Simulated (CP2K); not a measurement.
# AM1 run of HI (hydrogen iodide)

What is the vertical electron affinity of HI (hydrogen iodide) at AM1? 

Program for the calculation: CP2K 2026.2.

10 further runs of the same task are left out: 8 that didn't finish, 2 set aside as unsound or not needed.

**Experimental background.**

From NIST CCCBDB, for the gas: dipole moment 0.45 D.

How close the calculation comes is told below.

**1. The structure to begin with**

HI: 2 atoms, total charge 0, spin state singlet. As SMILES, `I`. The coordinates come from a PBE0-D4/def2-TZVP relaxation.

Bond lengths: I1–H2 1.610 Å.

**2. The energy at AM1**

Input file mol.inp:

```
&GLOBAL
  PROJECT_NAME mol
  RUN_TYPE ENERGY
  PRINT_LEVEL MEDIUM
&END GLOBAL

&FORCE_EVAL
  METHOD Quickstep
  &DFT
    CHARGE 0
    MULTIPLICITY 1
    &QS
      METHOD AM1
      EPS_DEFAULT 1.0E-10
      &SE
        &COULOMB
          CUTOFF [angstrom] 50
          RC_RANGE [angstrom] 0
        &END COULOMB
        &EXCHANGE
          CUTOFF [angstrom] 50
          RC_RANGE [angstrom] 0
        &END EXCHANGE
      &END SE
    &END QS
    ! cluster boundary conditions
    &POISSON
      PERIODIC NONE
      POISSON_SOLVER ANALYTIC
    &END POISSON
    ! self-consistent field
    &SCF
      SCF_GUESS ATOMIC
      EPS_SCF 1.0E-06
      MAX_SCF 30
      &OT ON
        MINIMIZER DIIS
        PRECONDITIONER FULL_ALL
      &END OT
      &OUTER_SCF
        EPS_SCF 1.0E-06
        MAX_SCF 5
      &END OUTER_SCF
    &END SCF
    &PRINT
      &MOMENTS
        PERIODIC F
        REFERENCE COM
        MAX_MOMENT 1
      &END MOMENTS
      &MO_CUBES
        NLUMO 5
        NHOMO -1
        WRITE_CUBE F
      &END MO_CUBES
      &HIRSHFELD OFF
      &END HIRSHFELD
    &END PRINT
  &END DFT
  &SUBSYS
    &CELL
      ABC [angstrom] 11.4 10.5 10.7
      PERIODIC NONE
    &END CELL
    &COORD
      SCALED T
      I    0.44000877   0.52340952   0.46764486
      H    0.55999123   0.47659048   0.53235514
    &END COORD
  &END SUBSYS
&END FORCE_EVAL
```

Run with:

```console
$ OMP_NUM_THREADS=1 cp2k.psmp mol.inp > mol.out
```

The program printed:

```text
CP2K| version string:                                       CP2K version 2026.2
[...]
 GLOBAL| Method name                                                        CP2K
[...]
 GLOBAL| Run type                                                         ENERGY
[...]
                             - Atoms:                                          2
[...]
                             - Spherical basis functions:                      5
[...]
 Number of electrons:                                                          8
[...]
     1 OT DIIS     0.15E+00    0.0     0.44623320       -12.8359661892 -1.28E+01
[...]
    16 OT DIIS     0.15E+00    0.0     9.2453E-10       -13.2766870290 -6.50E-12
  *** SCF run converged in    16 steps ***
  Core-core repulsion energy [eV]:                             54.64759181620256
  Core Hamiltonian energy [eV]:                              -596.78542623263047
  Two-electron integral energy [eV]:                          361.72161465493286
  Electronic energy [eV]:                                    -415.92461890516398
  Total energy [eV]:                                         -361.27702708896140
  Atomic reference energy [eV]:                               361.62659054027961
  Heat of formation [kcal/mol]:                                 8.06112532808899
[...]
 SE_DIPOLE| Moment [Debye]         -1.10273967       0.39633479      -0.55822264
 SE_DIPOLE| Derivative [a.u.]       0.00000000       0.00000000       0.00000000
 *** WARNING in qs_scf_post_se.F:140 :: Printing of MO cube files not ***
 *** implemented for Semi-Empirical method.                           ***
 ENERGY| Total FORCE_EVAL ( QS ) energy [hartree]            -13.276687028980906
[...]
```

It took 0.31 s on 1 thread of Arm Neoverse V2, shared host.

**3. The doublet anion at the same level**

Input file calc.inp:

```
&FORCE_EVAL
  METHOD Quickstep
  &DFT
    CHARGE -1
    MULTIPLICITY 2
    UKS T
    ! Quickstep
    &QS
      METHOD AM1
      EPS_DEFAULT 1.0E-10
      &SE
        &COULOMB
          CUTOFF [angstrom] 50
          RC_RANGE [angstrom] 0
        &END COULOMB
        &EXCHANGE
          CUTOFF [angstrom] 50
          RC_RANGE [angstrom] 0
        &END EXCHANGE
      &END SE
    &END QS
    ! isolated system
    &POISSON
      PERIODIC NONE
      POISSON_SOLVER ANALYTIC
    &END POISSON
    ! self-consistent field
    &SCF
      SCF_GUESS ATOMIC
      EPS_SCF 1.0E-06
      MAX_SCF 30
      &OT ON
        MINIMIZER DIIS
        PRECONDITIONER FULL_ALL
      &END OT
      &OUTER_SCF
        EPS_SCF 1.0E-06
        MAX_SCF 5
      &END OUTER_SCF
    &END SCF
    &PRINT
      &MOMENTS
        PERIODIC F
        REFERENCE COM
        MAX_MOMENT 1
      &END MOMENTS
      &MO_CUBES
        NLUMO 5
        NHOMO -1
        WRITE_CUBE F
      &END MO_CUBES
      &HIRSHFELD OFF
      &END HIRSHFELD
    &END PRINT
  &END DFT
  &SUBSYS
    &CELL
      ABC [angstrom] 11.4 10.5 10.7
      PERIODIC NONE
    &END CELL
    &COORD
      SCALED T
      I    0.44000877   0.52340952   0.46764486
      H    0.55999123   0.47659048   0.53235514
    &END COORD
  &END SUBSYS
&END FORCE_EVAL

&GLOBAL
  PROJECT_NAME calc
  RUN_TYPE ENERGY
  PRINT_LEVEL MEDIUM
&END GLOBAL
```

Run with:

```console
$ OMP_NUM_THREADS=1 cp2k.psmp -i calc.inp -o calc.out
```

The program printed:

```text
CP2K| version string:                                       CP2K version 2026.2
[...]
 GLOBAL| Method name                                                        CP2K
[...]
 GLOBAL| Run type                                                         ENERGY
[...]
                             - Atoms:                                          2
[...]
                             - Spherical basis functions:                      5
[...]
 Number of electrons:                                                          5
[...]
     1 OT DIIS     0.15E+00    0.0     0.11726253       -13.0238545706 -1.30E+01
[...]
    17 OT DIIS     0.15E+00    0.0     0.00000041       -13.2602805848 -5.16E-09
  *** SCF run converged in    17 steps ***
  Core-core repulsion energy [eV]:                             54.64759181620256
  Core Hamiltonian energy [eV]:                              -640.07901603766175
  Two-electron integral energy [eV]:                          449.20167836735516
  Electronic energy [eV]:                                    -415.47817685398417
  Total energy [eV]:                                         -360.83058503778159
  Atomic reference energy [eV]:                               361.62659054027961
  Heat of formation [kcal/mol]:                                18.35632441917897
[...]
 SE_DIPOLE| Moment [Debye]          2.13240489      -0.76640554       1.07945331
 SE_DIPOLE| Derivative [a.u.]       0.00000000       0.00000000       0.00000000
 *** WARNING in qs_scf_post_se.F:140 :: Printing of MO cube files not ***
 *** implemented for Semi-Empirical method.                           ***
 ENERGY| Total FORCE_EVAL ( QS ) energy [hartree]            -13.260280584768688
[...]
```

Wall time 0.34 s (1 thread of Arm Neoverse V2, shared host).

**4. Outcome**

Level: AM1.

| quantity | value |
| --- | --- |
| singlet HI: total energy | -13.27669 Eh |
| singlet HI: dipole moment | 1.30 D |
| singlet HI: heat of formation | 8.1 kcal/mol |
| doublet anion: total energy | -13.26028 Eh |
| doublet anion: heat of formation | 18.4 kcal/mol |
| vertical electron affinity (to the doublet anion) | -0.446 eV |

The anion lies 0.45 eV (10.3 kcal/mol) above the neutral: the electron isn't bound at this level. The measured dipole moment is 0.45 D (NIST CCCBDB); the computed value is 0.85 D (188 %) too high.
